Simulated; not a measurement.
# CH₈InNSiTe: a spread of methods and bases

How do the results and run time of CH₈InNSiTe respond when the settings are drawn wide?

The runs use an electronic-structure code, Gaussian basis; the settings change from run to run.

1 further run of the same task is left out (for a known fault of the program).

## (1) The geometry

The geometry comes from an earlier relaxation with PBE0-D4 in a triple-zeta def2 set; it is a stationary point, not always the lowest conformer. In, Te take a core potential in def2 sets; no spin-orbit term is included.

SMILES `[CH3][In]([NH2])[SiH2][TeH]`, 13 atoms, charge 0, spin multiplicity 1.

Atoms are counted from 1 here; the program's logs count them from 0.

Bond lengths: C1–In2 2.148 Å, C1–H6 1.090 Å, C1–H7 1.091 Å, C1–H8 1.091 Å, In2–N3 2.014 Å, In2–Si4 2.565 Å, N3–H9 1.007 Å, N3–H10 1.007 Å, Si4–Te5 2.511 Å, Si4–H11 1.491 Å, Si4–H12 1.491 Å, Te5–H13 1.658 Å. Angles: In2–C1–H6 110.1°, In2–C1–H7 110.3°, In2–C1–H8 110.0°, H6–C1–H7 109.2°, H6–C1–H8 109.1°, H7–C1–H8 108.2°, C1–In2–N3 116.3°, C1–In2–Si4 132.8°, N3–In2–Si4 110.8°, In2–N3–H9 124.5°, In2–N3–H10 122.4°, H9–N3–H10 111.1°, In2–Si4–Te5 109.8°, In2–Si4–H11 114.0°, In2–Si4–H12 112.1°, Te5–Si4–H11 110.4°, Te5–Si4–H12 103.7°, H11–Si4–H12 106.3° and more.

## (2) PBE0-DH/def2-TZVPP

This run has atoms shaken by 0.03 Å, density fitting with def2-universal-jkfit.

File in.yaml:

```yaml
crystal:
  periodic: [false, false, false]
  atoms:
    - {symbol: C, position_ang: [-2.042447, 0.152448, 1.692938]}
    - {symbol: In, position_ang: [-0.452936, 0.097455, 0.224061]}
    - {symbol: N, position_ang: [0.195745, 1.945046, -0.460675]}
    - {symbol: Si, position_ang: [0.897794, -1.750290, -0.872365]}
    - {symbol: Te, position_ang: [2.865129, -0.822190, -2.152282]}
    - {symbol: H, position_ang: [-2.230121, 1.179137, 1.983229]}
    - {symbol: H, position_ang: [-1.628390, -0.466714, 2.560191]}
    - {symbol: H, position_ang: [-2.884464, -0.333949, 1.289355]}
    - {symbol: H, position_ang: [-0.204387, 2.800784, -0.185360]}
    - {symbol: H, position_ang: [0.843774, 2.054870, -1.140785]}
    - {symbol: H, position_ang: [1.355207, -2.802037, 0.073194]}
    - {symbol: H, position_ang: [0.116889, -2.467507, -1.954746]}
    - {symbol: H, position_ang: [3.119697, 0.320781, -1.011215]}
basis:
  gaussian: {orbitals: def2-TZVPP, fitting: {mean_field: def2-universal-jkfit}}
hamiltonian: {xc: {name: PBE0-DH}}
output: {forces: true}
```

Launch:

```sh
dft run in.yaml --threads 2 --pin off --events-out ev --progress --plain --max-ram 32768MiB --backend cuda --devices 0, --max-vram 18GiB
```

Log (excerpt; [...] marks lines left out):

```text
Functional definition: PBE0-DH
  name "PBE0-DH"
  cite "Brémond & Adamo, J. Chem. Phys. 135, 024106 (2011) doi:10.1063/1.3604569"
  cite "Perdew, Burke & Ernzerhof, Phys. Rev. Lett. 77, 3865 (1996) doi:10.1103/PhysRevLett.77.3865"
[...]
860 factors; integrals over basis functions are off by at most 1.1e0 eV
[...]
mean field -22989.15485314 eV, -844.8358582439 hartree, gradient 6.1e-6 eV, S^2 0.000000; 0 other end points of the search recorded, 0 dependent functions left out
15 core orbitals not correlated: weight in the atoms' cores, before any rotation towards them, 1.000 or more for the frozen orbitals, at most 0.000 for the correlated occupied ones
reference -22989.15488393 eV, -844.8358593754 hartree; 25, 25 occupied and 276, 276 virtual orbitals, 860 factors
second order -42.12846091 eV of doubles, -0.00000000 eV of singles
[...]
Total energy: -22994.42094154 eV, -845.0293834233 hartree
Atom 0 at    -2.042447     0.152448     1.692938 Å, force     2.263792    -0.579457     1.160926 eV/Å
Atom 1 at    -0.452936     0.097455     0.224061 Å, force     0.085260     1.251810    -0.252895 eV/Å
Atom 2 at     0.195745     1.945046    -0.460675 Å, force    -2.199438    -2.107608     2.483772 eV/Å
Atom 3 at     0.897794    -1.750290    -0.872365 Å, force     0.050898    -0.386497    -0.605865 eV/Å
Atom 4 at     2.865129    -0.822190    -2.152282 Å, force    -0.261855    -0.233319     0.027123 eV/Å
Atom 5 at    -2.230121     1.179137     1.983229 Å, force    -0.128900    -0.089450     0.105582 eV/Å
Atom 6 at    -1.628390    -0.466714     2.560191 Å, force    -0.819963     1.018042    -1.063589 eV/Å
Atom 7 at    -2.884464    -0.333949     1.289355 Å, force    -1.097378    -0.442083    -0.317268 eV/Å
Atom 8 at    -0.204387     2.800784    -0.185360 Å, force    -0.388510     0.781035     0.260340 eV/Å
Atom 9 at     0.843774     2.054870    -1.140785 Å, force     2.217178     0.325045    -2.332916 eV/Å
Atom 10 at     1.355207    -2.802037     0.073194 Å, force    -0.012397     0.035099    -0.018014 eV/Å
Atom 11 at     0.116889    -2.467507    -1.954746 Å, force     0.215583     0.235490     0.398140 eV/Å
Atom 12 at     3.119697     0.320781    -1.011215 Å, force     0.075731     0.191894     0.154662 eV/Å
Dipole moment:    -0.301556     0.032353     0.240790 e Å
```

Run time: 13 s. Hardware: 1 × H100 (card shared with other runs) with 2 threads of AMD EPYC 7R13, shared host; peak host memory 1.3 GiB.

Largest force 3.930 eV/Å, dipole 1.86 D.

## (3) PBE-QIDH/x2c-TZVPPall

File in.yaml:

```yaml
crystal:
  periodic: [false, false, false]
  atoms:
    - {symbol: C, position_ang: [-1.986793, 0.163124, 1.690938]}
    - {symbol: In, position_ang: [-0.429456, 0.133535, 0.212141]}
    - {symbol: N, position_ang: [0.229904, 1.926452, -0.426430]}
    - {symbol: Si, position_ang: [0.893090, -1.768382, -0.889196]}
    - {symbol: Te, position_ang: [2.848802, -0.825838, -2.151388]}
    - {symbol: H, position_ang: [-2.221633, 1.191432, 1.966922]}
    - {symbol: H, position_ang: [-1.673716, -0.384432, 2.580913]}
    - {symbol: H, position_ang: [-2.885211, -0.313641, 1.295726]}
    - {symbol: H, position_ang: [-0.203587, 2.806697, -0.200100]}
    - {symbol: H, position_ang: [0.864451, 2.022998, -1.202883]}
    - {symbol: H, position_ang: [1.347621, -2.820709, 0.063666]}
    - {symbol: H, position_ang: [0.100863, -2.468872, -1.939657]}
    - {symbol: H, position_ang: [3.115676, 0.337627, -1.000643]}
basis:
  gaussian: {orbitals: x2c-TZVPPall}
hamiltonian: {xc: {name: PBE-QIDH}}
output: {forces: true}
```

Same command.

Log (excerpt; [...] marks lines left out):

```text
Functional definition: PBE-QIDH
  name "PBE-QIDH"
  cite "Brémond, Sancho-García, Pérez-Jiménez & Adamo, J. Chem. Phys. 141, 031101 (2014) doi:10.1063/1.4890314"
  cite "Perdew, Burke & Ernzerhof, Phys. Rev. Lett. 77, 3865 (1996) doi:10.1103/PhysRevLett.77.3865"
[...]
2412 factors; integrals over basis functions are off by at most 1.1e-3 eV
[...]
mean field -355384.41234749 eV, -13060.1362655636 hartree, gradient 6.3e-6 eV, S^2 0.000000; 0 other end points of the search recorded, 0 dependent functions left out
43 core orbitals not correlated: weight in the atoms' cores, before any rotation towards them, 1.000 or more for the frozen orbitals, at most 0.000 for the correlated occupied ones
reference -355384.41236342 eV, -13060.1362661491 hartree; 25, 25 occupied and 268, 268 virtual orbitals, 2412 factors
second order -40.11117839 eV of doubles, -0.00000000 eV of singles
[...]
Atom 3 at     0.893090    -1.768382    -0.889196 Å, force     0.025584    -0.095819    -0.048608 eV/Å
Atom 4 at     2.848802    -0.825838    -2.151388 Å, force    -0.087598     0.113184     0.256255 eV/Å
Atom 5 at    -2.221633     1.191432     1.966922 Å, force     0.039382    -0.175775    -0.047019 eV/Å
Atom 6 at    -1.673716    -0.384432     2.580913 Å, force    -0.050096     0.091052    -0.149814 eV/Å
Atom 7 at    -2.885211    -0.313641     1.295726 Å, force     0.148927     0.079601     0.065328 eV/Å
Atom 8 at    -0.203587     2.806697    -0.200100 Å, force     0.101289    -0.180684    -0.068662 eV/Å
Atom 9 at     0.864451     2.022998    -1.202883 Å, force    -0.142382    -0.003050     0.161056 eV/Å
Atom 10 at     1.347621    -2.820709     0.063666 Å, force    -0.045376     0.133871    -0.114854 eV/Å
Atom 11 at     0.100863    -2.468872    -1.939657 Å, force     0.089977     0.084368     0.120049 eV/Å
Atom 12 at     3.115676     0.337627    -1.000643 Å, force    -0.044986    -0.172785    -0.167232 eV/Å
Dipole moment:    -0.313038     0.089385     0.184474 e Å
```

It took 19 s on 1 × H100 (card shared with other runs) with 2 threads of AMD EPYC 7R13, shared host; peak host memory 2.2 GiB.

Largest force 0.294 eV/Å, dipole 1.80 D.

## (4) r2SCAN/def2-SVP

This run has unrestricted orbitals, atoms shaken by 0.03 Å, D3(BJ) with three-body dispersion, the search for lower states set to full.

File in.yaml:

```yaml
crystal:
  periodic: [false, false, false]
  atoms:
    - {symbol: C, position_ang: [-2.036311, 0.138670, 1.668123]}
    - {symbol: In, position_ang: [-0.487158, 0.127687, 0.203635]}
    - {symbol: N, position_ang: [0.263791, 1.931826, -0.462778]}
    - {symbol: Si, position_ang: [0.927102, -1.790347, -0.858552]}
    - {symbol: Te, position_ang: [2.790280, -0.810726, -2.103472]}
    - {symbol: H, position_ang: [-2.212853, 1.216094, 1.991431]}
    - {symbol: H, position_ang: [-1.628785, -0.399011, 2.571315]}
    - {symbol: H, position_ang: [-2.852370, -0.281276, 1.317377]}
    - {symbol: H, position_ang: [-0.205406, 2.738975, -0.196369]}
    - {symbol: H, position_ang: [0.833456, 2.011473, -1.195213]}
    - {symbol: H, position_ang: [1.389932, -2.813966, 0.110201]}
    - {symbol: H, position_ang: [0.039890, -2.477126, -1.936800]}
    - {symbol: H, position_ang: [3.074873, 0.386550, -1.023244]}
basis:
  gaussian: {orbitals: def2-SVP}
magnetization: {spin_polarized: true, initial_magnetization: 0}
hamiltonian: {xc: {name: r2SCAN}, dispersion: d3bjatm}
scf: {lower_state_search: full}
output: {forces: true}
```

Launch:

```sh
dft run in.yaml --threads 2 --pin off --events-out ev --progress --plain --max-ram 32768MiB --backend cpu
```

Log (excerpt; [...] marks lines left out):

```text
Functional definition: r2SCAN
  name "r2SCAN"
  cite "Furness, Kaplan, Ning, Perdew & Sun, J. Phys. Chem. Lett. 11, 8208 (2020) doi:10.1021/acs.jpclett.0c02405"
  cite "Furness, Kaplan, Ning, Perdew & Sun, J. Phys. Chem. Lett. 11, 9248 (2020) doi:10.1021/acs.jpclett.0c03077"
  parent r2scan
[...]
1626 factors; their error is unknown
[...]
mean field -22999.87517681 eV, -845.2298228724 hartree, gradient 3.2e-5 eV, S^2 0.000000; 0 other end points of the search recorded, 0 dependent functions left out
[...]
reference -22999.87519527 eV, -845.2298235510 hartree; 40, 40 occupied and 98, 98 virtual orbitals, 1626 factors
Total energy: -22999.97646190 eV, -845.2335450309 hartree
Atom 0 at    -2.036311     0.138670     1.668123 Å, force     4.831548     3.335058     3.227161 eV/Å
Atom 1 at    -0.487158     0.127687     0.203635 Å, force     0.767978     0.147887    -0.589128 eV/Å
[...]
Atom 3 at     0.927102    -1.790347    -0.858552 Å, force    -1.443536    -0.124416    -0.130829 eV/Å
Atom 4 at     2.790280    -0.810726    -2.103472 Å, force     0.674790    -0.089854    -0.963398 eV/Å
Atom 5 at    -2.212853     1.216094     1.991431 Å, force    -0.008516    -1.115725    -0.398411 eV/Å
Atom 6 at    -1.628785    -0.399011     2.571315 Å, force    -0.491085     0.243348    -0.700171 eV/Å
Atom 7 at    -2.852370    -0.281276     1.317377 Å, force    -4.673929    -2.385092    -1.788032 eV/Å
Atom 8 at    -0.205406     2.738975    -0.196369 Å, force    -0.903591     2.081983     0.377953 eV/Å
Atom 9 at     0.833456     2.011473    -1.195213 Å, force     3.009412     0.595612    -3.922345 eV/Å
Atom 10 at     1.389932    -2.813966     0.110201 Å, force     0.025027    -0.273396     0.093805 eV/Å
Atom 11 at     0.039890    -2.477126    -1.936800 Å, force     0.615635     0.241997     0.596057 eV/Å
Atom 12 at     3.074873     0.386550    -1.023244 Å, force     0.001444     0.355386     0.412150 eV/Å
Dipole moment:    -0.339594     0.190486     0.223866 e Å
```

Run time: 12 s. Hardware: 2 threads of AMD EPYC 7R13, shared host; peak memory 0.37 GiB.

Largest force 6.699 eV/Å, dipole 2.16 D, ⟨S²⟩ 0.000.

## (5) B97M-V/x2c-TZVPPall

This run has the search for lower states set to light.

File in.yaml:

```yaml
crystal:
  periodic: [false, false, false]
  atoms:
    - {symbol: C, position_ang: [-1.986793, 0.163124, 1.690938]}
    - {symbol: In, position_ang: [-0.429456, 0.133535, 0.212141]}
    - {symbol: N, position_ang: [0.229904, 1.926452, -0.426430]}
    - {symbol: Si, position_ang: [0.893090, -1.768382, -0.889196]}
    - {symbol: Te, position_ang: [2.848802, -0.825838, -2.151388]}
    - {symbol: H, position_ang: [-2.221633, 1.191432, 1.966922]}
    - {symbol: H, position_ang: [-1.673716, -0.384432, 2.580913]}
    - {symbol: H, position_ang: [-2.885211, -0.313641, 1.295726]}
    - {symbol: H, position_ang: [-0.203587, 2.806697, -0.200100]}
    - {symbol: H, position_ang: [0.864451, 2.022998, -1.202883]}
    - {symbol: H, position_ang: [1.347621, -2.820709, 0.063666]}
    - {symbol: H, position_ang: [0.100863, -2.468872, -1.939657]}
    - {symbol: H, position_ang: [3.115676, 0.337627, -1.000643]}
basis:
  gaussian: {orbitals: x2c-TZVPPall}
hamiltonian: {xc: {name: B97M-V}}
scf: {lower_state_search: light}
output: {forces: true}
```

Launch:

```sh
dft run in.yaml --threads 2 --pin off --events-out ev --progress --plain --max-ram 32768MiB --backend cuda --devices 0, --max-vram 18GiB
```

Log (excerpt; [...] marks lines left out):

```text
Functional definition: B97M-V
  name "B97M-V"
  cite "Mardirossian & Head-Gordon, J. Chem. Phys. 142, 074111 (2015) doi:10.1063/1.4907719"
  cite "Becke, J. Chem. Phys. 107, 8554 (1997) doi:10.1063/1.475007"
  cite "Vydrov & Van Voorhis, J. Chem. Phys. 133, 244103 (2010) doi:10.1063/1.3521275"
  # Of w^i u^j: cxij and so on, Table III.
[...]
  gx(w, u) = cx00 + cx01*u + cx02*u^2 + (cx10 + cx11*u)*w
  gss(w, u) = css00 + css02*u^2 + css10*w + (css32*w^3 + css42*w^4)*u^2
  gos(w, u) = cos00 + cos01*u + cos03*u^3 + cos10*w + cos32*w^3*u^2
[...]
      + integral(e_c_pw_mod_opposite_spin*gos(b97_w_opposite, b97_u_opposite)) + vv10(b, c)
2163 factors; their error is unknown
[...]
mean field -355396.08776852 eV, -13060.5653293725 hartree, gradient 5.6e-5 eV, S^2 0.000000; 0 other end points of the search recorded, 0 dependent functions left out
[...]
Atom 3 at     0.893090    -1.768382    -0.889196 Å, force     0.068274    -0.108867    -0.041246 eV/Å
Atom 4 at     2.848802    -0.825838    -2.151388 Å, force     0.033005    -0.058186    -0.138872 eV/Å
Atom 5 at    -2.221633     1.191432     1.966922 Å, force     0.003628    -0.196671    -0.014883 eV/Å
Atom 6 at    -1.673716    -0.384432     2.580913 Å, force    -0.092026     0.105841    -0.141993 eV/Å
Atom 7 at    -2.885211    -0.313641     1.295726 Å, force     0.142356     0.091918     0.103787 eV/Å
Atom 8 at    -0.203587     2.806697    -0.200100 Å, force     0.139223    -0.117884    -0.114693 eV/Å
Atom 9 at     0.864451     2.022998    -1.202883 Å, force    -0.126117     0.080157     0.140244 eV/Å
Atom 10 at     1.347621    -2.820709     0.063666 Å, force    -0.032631    -0.028609    -0.019370 eV/Å
Atom 11 at     0.100863    -2.468872    -1.939657 Å, force     0.010637    -0.024569     0.023902 eV/Å
Atom 12 at     3.115676     0.337627    -1.000643 Å, force     0.031581     0.102145     0.090800 eV/Å
Dipole moment:    -0.263616     0.146990     0.140947 e Å
```

Wall time 16 s (1 × H100 (card shared with other runs) with 2 threads of AMD EPYC 7R13, shared host); peak host memory 0.97 GiB.

Largest force 0.341 eV/Å, dipole 1.60 D.

(Continued in part 2 of 2.)
